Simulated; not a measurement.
# Al: response to strain

Aim: deform Al (equal xx and yy strain of +1 %) and compute stress, forces and field gradients with LAPW, PAW and all-electron datasets made for the crystal.

Computed with an electronic-structure code (DFT PBEsol, scalar-relativistic, unless a step's input says otherwise).

**1. Starting point**

Symmetry: Fm-3m, No. 225, cubic system. Conventional cell: a = 4.048 Å, b = 4.048 Å, c = 4.048 Å, α = 90.00°, β = 90.00°, γ = 90.00°. Around Al (site symmetry m-3m) lie 12 Al at 2.86 Å.

As a file:

```
Al
1.0
     0.00000    2.02398    2.02398
     2.02398    0.00000    2.02398
     2.02398    2.02398    0.00000
Al
1
Direct
  0.00000 0.00000 0.00000
```

**2. The deformed structure**

Space group Fm-3m before, I4/mmm after.

**3. LAPW, all electrons**

input.yaml reads:

```yaml
crystal:
  lattice:
    - [0.0, 2.0442198, 2.02398]
    - [2.0442198, 0.0, 2.02398]
    - [2.0442198, 2.0442198, 0.0]
  atoms:
    - { symbol: Al, position: [0.0, 0.0, 0.0] }
kpoints:
  mp_grid: { grid: [14, 14, 14] }
  band_path:
    path:
      - [0.0, 0.0, 0.0]
      - [0.0, 0.5, 0.5]
      - [0.25, 0.75, 0.5]
      - [0.0, 0.5, 0.0]
      - [0.0, 0.0, 0.0]
      - [0.5, 0.5, 0.0]
      - [0.3775125, 0.6224875, 0.0]
      - [-0.3775125, 0.3775125, 0.0]
      - [0.0, 0.0, 0.0]
    npoints: 5
scf:
  occupations: { method: fermi_dirac, width: 0.05 }
hamiltonian:
  xc: pbesol
  pseudopotentials: { kind: all_electron, lapw: { basis_error: 0.001 } }
output:
  forces: true
  stress: true
  eigenvalues: true
```

Command:

```sh
dft run input.yaml --threads 1 --pin off --max-ram 3072MiB --backend cpu --events-out ev --progress --plain --runs-dir out
```

What it wrote, cut to the lines that bear on the results:

```text
LAPW: plane waves up to 5.807 Å⁻¹, error target 1.0e-3 eV per atom; small_component_spin mean_spin; Al in spheres of 1.438 Å, 11 of its electrons in bands, Dirac shells []
[...]
Pseudopotentials: kind: all_electron
Pseudopotential: Al, LAPW, valence charge 11, Koelling and Harmon's equation, gaussian nucleus
Functional definition: PBEsol
[...]
Crystal: 1 atoms, lattice volume = 16.916 Å³
Basis set: ecut = 128.49854043124898 eV, 59 PW (Γ), exchange–correlation at level 2
Bands: 10, of which v1, the nominal top of the filled ones, is band 6 counted from 1 (5 counted from 0)
Symmetry: 16 space group operations
Space group: I4/mmm (ITA 139), of the structure as read, at distance tolerance 2.6e-5 Å
k-points: 244 of 2744
[...]
SCF iter   1: F=—  HF=-6594.591846 eV  |F-HF|=—  |Δ(HF+E_count)|=         —  Δρ=1.06e-2  dr2=1.07e-2  ethr=9.66e-5  ⟨swp⟩=3.3  Hψ=18802  notcnv=0
[...]
SCF iter   5: F=-6594.564293 eV  HF=-6594.564293 eV  |F-HF|=1.70e-9  |Δ(HF+E_count)|=   4.09e-9  Δρ=1.48e-6  dr2=1.34e-10  ethr=5.20e-9  ⟨swp⟩=2.0  Hψ=6730  notcnv=0
[...]
NSCF: frozen V_eff on 41 k-points
SCF converged after 5 iterations
Free energy (F): -6594.564293 eV
[...]
E sigma→0 (E₀):  -6594.562067 eV
Entropy (-TS):   -0.004450 eV (-4.450 meV/atom)
Fermi energy:    9.439801 eV
[...]
--- Forces (eV/Å), atoms counted from 1 ---
  atom   1  Al    -0.00000000     0.00000000     0.00000000
[...]
--- Stress (GPa, compression-positive) ---
       -3.551197      -0.000000       0.000000
       -0.000000      -3.551197       0.000000
        0.000000       0.000000      -3.237195
  P = ⅓ Tr σ = -3.4465 GPa (-34.465 kbar)
--- Band table (eV; the first three rows and the last of 244) ---
  k-point 0: bands = ["-93.6316", "-55.3018", "-55.3018", "-55.3015", "-1.4943", "21.8947", "21.8947", "22.0005", "23.1966", "23.2274"]
[...]
```

Wall time 6.4 s (1 thread of Arm Neoverse V1, shared host); peak memory 0.24 GiB.

Read from it: pressure -3.45 GPa; no gap.

**4. PAW on the default files**

input.yaml reads:

```yaml
crystal:
  lattice:
    - [0.0, 2.0442198, 2.02398]
    - [2.0442198, 0.0, 2.02398]
    - [2.0442198, 2.0442198, 0.0]
  atoms:
    - { symbol: Al, position: [0.0, 0.0, 0.0] }
kpoints:
  mp_grid: { grid: [14, 14, 14] }
scf:
  occupations: { method: fermi_dirac, width: 0.05 }
hamiltonian:
  xc: pbesol
  pseudopotentials: { kind: paw }
output:
  forces: true
  stress: true
  eigenvalues: true
  efg: { contact_densities: true }
```

Command:

```sh
dft run input.yaml --threads 1 --pin off --max-ram 3072MiB --backend cpu --events-out ev --progress --plain --runs-dir out
```

What it wrote, cut to the lines that bear on the results:

```text
[...]
Pseudopotentials: kind: paw
Pseudopotential: Al, paw, valence charge 3, recommended cutoff 420 eV (normal)
[... 1 set-up line as earlier in the session ...]
[...]
Crystal: 1 atoms, lattice volume = 16.916 Å³
Basis set: ecut = 420 eV, 331 PW (Γ), exchange–correlation on 40×40×40 points (8 copies of the dense FFT grid, shifted against one another)
Bands: 6, of which v1, the nominal top of the filled ones, is band 2 counted from 1 (1 counted from 0)
[... 2 set-up lines as earlier in the session ...]
k-points: 244 of 2744
[...]
SCF iter   1: F=—  HF=-524.534064 eV  |F-HF|=—  |Δ(HF+E_count)|=         —  Δρ=6.38e-4  dr2=3.03e-5  ethr=1.77e-3  ⟨swp⟩=4.8  Hψ=12865  notcnv=0
[...]
SCF iter   6: F=-524.534096 eV  HF=-524.534096 eV  |F-HF|=7.96e-13  |Δ(HF+E_count)|=  2.03e-11  Δρ=1.19e-7  dr2=2.84e-12  ethr=1.92e-12  ⟨swp⟩=1.8  Hψ=4865  notcnv=0
[...]
SCF converged after 6 iterations
Free energy (F): -524.534096 eV
[...]
E sigma→0 (E₀):  -524.531869 eV
Entropy (-TS):   -0.004454 eV (-4.454 meV/atom)
Fermi energy:    7.602995 eV
[...]
--- Forces (eV/Å), atoms counted from 1 ---
  atom   1  Al     0.00000000     0.00000000     0.00000000
[...]
--- Stress (GPa, compression-positive) ---
       -3.565825      -0.000000       0.000000
       -0.000000      -3.565825       0.000000
        0.000000       0.000000      -3.247292
  P = ⅓ Tr σ = -3.4596 GPa (-34.596 kbar)
--- PAW observables at the nuclei: V_zz in 10²¹ V/m², potentials from the cell's mean, atoms counted from 1 ---
  atom   1  Al V_zz =    -0.031086   η = 0.0000   by run symmetry: allowed
            electrostatic potential = -1229.062570 V   contact ρ = 10045.473401 e/Å³
--- Band table (eV; the first three rows and the last of 244) ---
  k-point 0: bands = ["-3.3234", "19.9734", "19.9734", "20.0794", "21.3608", "21.3915"]
[...]
```

Wall time 2.2 s (1 thread of Arm Neoverse V1, shared host); peak memory 0.29 GiB.

Read from it: pressure -3.46 GPa; no gap; Vzz Al -0.03 (η = 0.00) (10²¹ V/m²).

**5. Datasets made for this crystal**

input.yaml, as its differences from that of step 4:

```diff
@@ -13,3 +13,3 @@
   xc: pbesol
-  pseudopotentials: { kind: paw }
+  pseudopotentials: { kind: all_electron, datasets: crystal }
 output:
```

Command:

```sh
dft run input.yaml --threads 1 --pin off --max-ram 3072MiB --backend cpu --events-out ev --progress --plain --runs-dir out
```

What it wrote, cut to the lines that bear on the results:

```text
[...]
[... 1 set-up line as earlier in the session ...]
Pseudopotential: Al, paw, valence charge 3, recommended cutoff 140 eV (normal), Koelling and Harmon's equation, gaussian nucleus
[... 1 set-up line as earlier in the session ...]
[...]
Crystal: 1 atoms, lattice volume = 16.916 Å³
Basis set: ecut = 140 eV, 59 PW (Γ), exchange–correlation on 24×24×24 points (8 copies of the dense FFT grid, shifted against one another)
Bands: 6, of which v1, the nominal top of the filled ones, is band 2 counted from 1 (1 counted from 0)
[... 2 set-up lines as earlier in the session ...]
k-points: 244 of 2744
[...]
SCF iter   1: F=—  HF=-6594.541353 eV  |F-HF|=—  |Δ(HF+E_count)|=         —  Δρ=2.07e-2  dr2=6.55e-2  ethr=1.85e-3  ⟨swp⟩=2.7  Hψ=8942  notcnv=0
[...]
In the spheres:  the bands' charges fall short by 5.5e-7 e at most (sound up to 1e-3)
Fermi energy:    9.439745 eV
[...]
  The terms above E_closure are by the made datasets' own strengths, without shells solved beside the bands.
--- Forces (eV/Å), atoms counted from 1 ---
  atom   1  Al     0.00000000    -0.00000000     0.00000000
[...]
--- Stress (GPa, compression-positive) ---
       -3.556666      -0.000000       0.000000
       -0.000000      -3.556666       0.000000
        0.000000       0.000000      -3.242455
  P = ⅓ Tr σ = -3.4519 GPa (-34.519 kbar)
--- PAW observables at the nuclei: V_zz in 10²¹ V/m², potentials from the cell's mean, atoms counted from 1 ---
  atom   1  Al V_zz =    -0.031056   η = 0.0000   by run symmetry: allowed
            electrostatic potential = -1227.722878 V   contact ρ = 10051.548044 e/Å³
--- Band table (eV; the first three rows and the last of 244) ---
  k-point 0: bands = ["-1.4943", "21.8948", "21.8948", "22.0006"]
[...]
```

It took 5.6 s on 1 thread of Arm Neoverse V1, shared host; peak memory 0.26 GiB.

In short: pressure -3.45 GPa; no gap; Vzz Al -0.03 (η = 0.00) (10²¹ V/m²).

**6. Stress and forces compared**

Stress (GPa, compression positive):

```
          method     xx     yy     zz    yz    xz    xy
            LAPW  -3.55  -3.55  -3.24  0.00  0.00  0.00
             PAW  -3.57  -3.57  -3.25  0.00  0.00  0.00
crystal datasets  -3.56  -3.56  -3.24  0.00  0.00  0.00
```

```
          method  pressure (GPa)  Vzz Al (10²¹ V/m²)  SCF cycles, all passes
            LAPW           -3.45                   –                       5
             PAW           -3.46               -0.03                       6
crystal datasets           -3.45               -0.03                       5
```

**7. Results**

```
                                 quantity                                              value
                                 pressure  LAPW -3.45, PAW -3.46, crystal datasets -3.45 GPa
largest shear or deviatoric stress (LAPW)                                           0.21 GPa
```

**Reading.** The largest part of the stress beyond the pressure is 0.21 GPa in size, in the zz component. No run of the undeformed cell stands beside it, so the pressure holds what the given cell had before the change. Crystal datasets: stress within 0.01 GPa of LAPW.
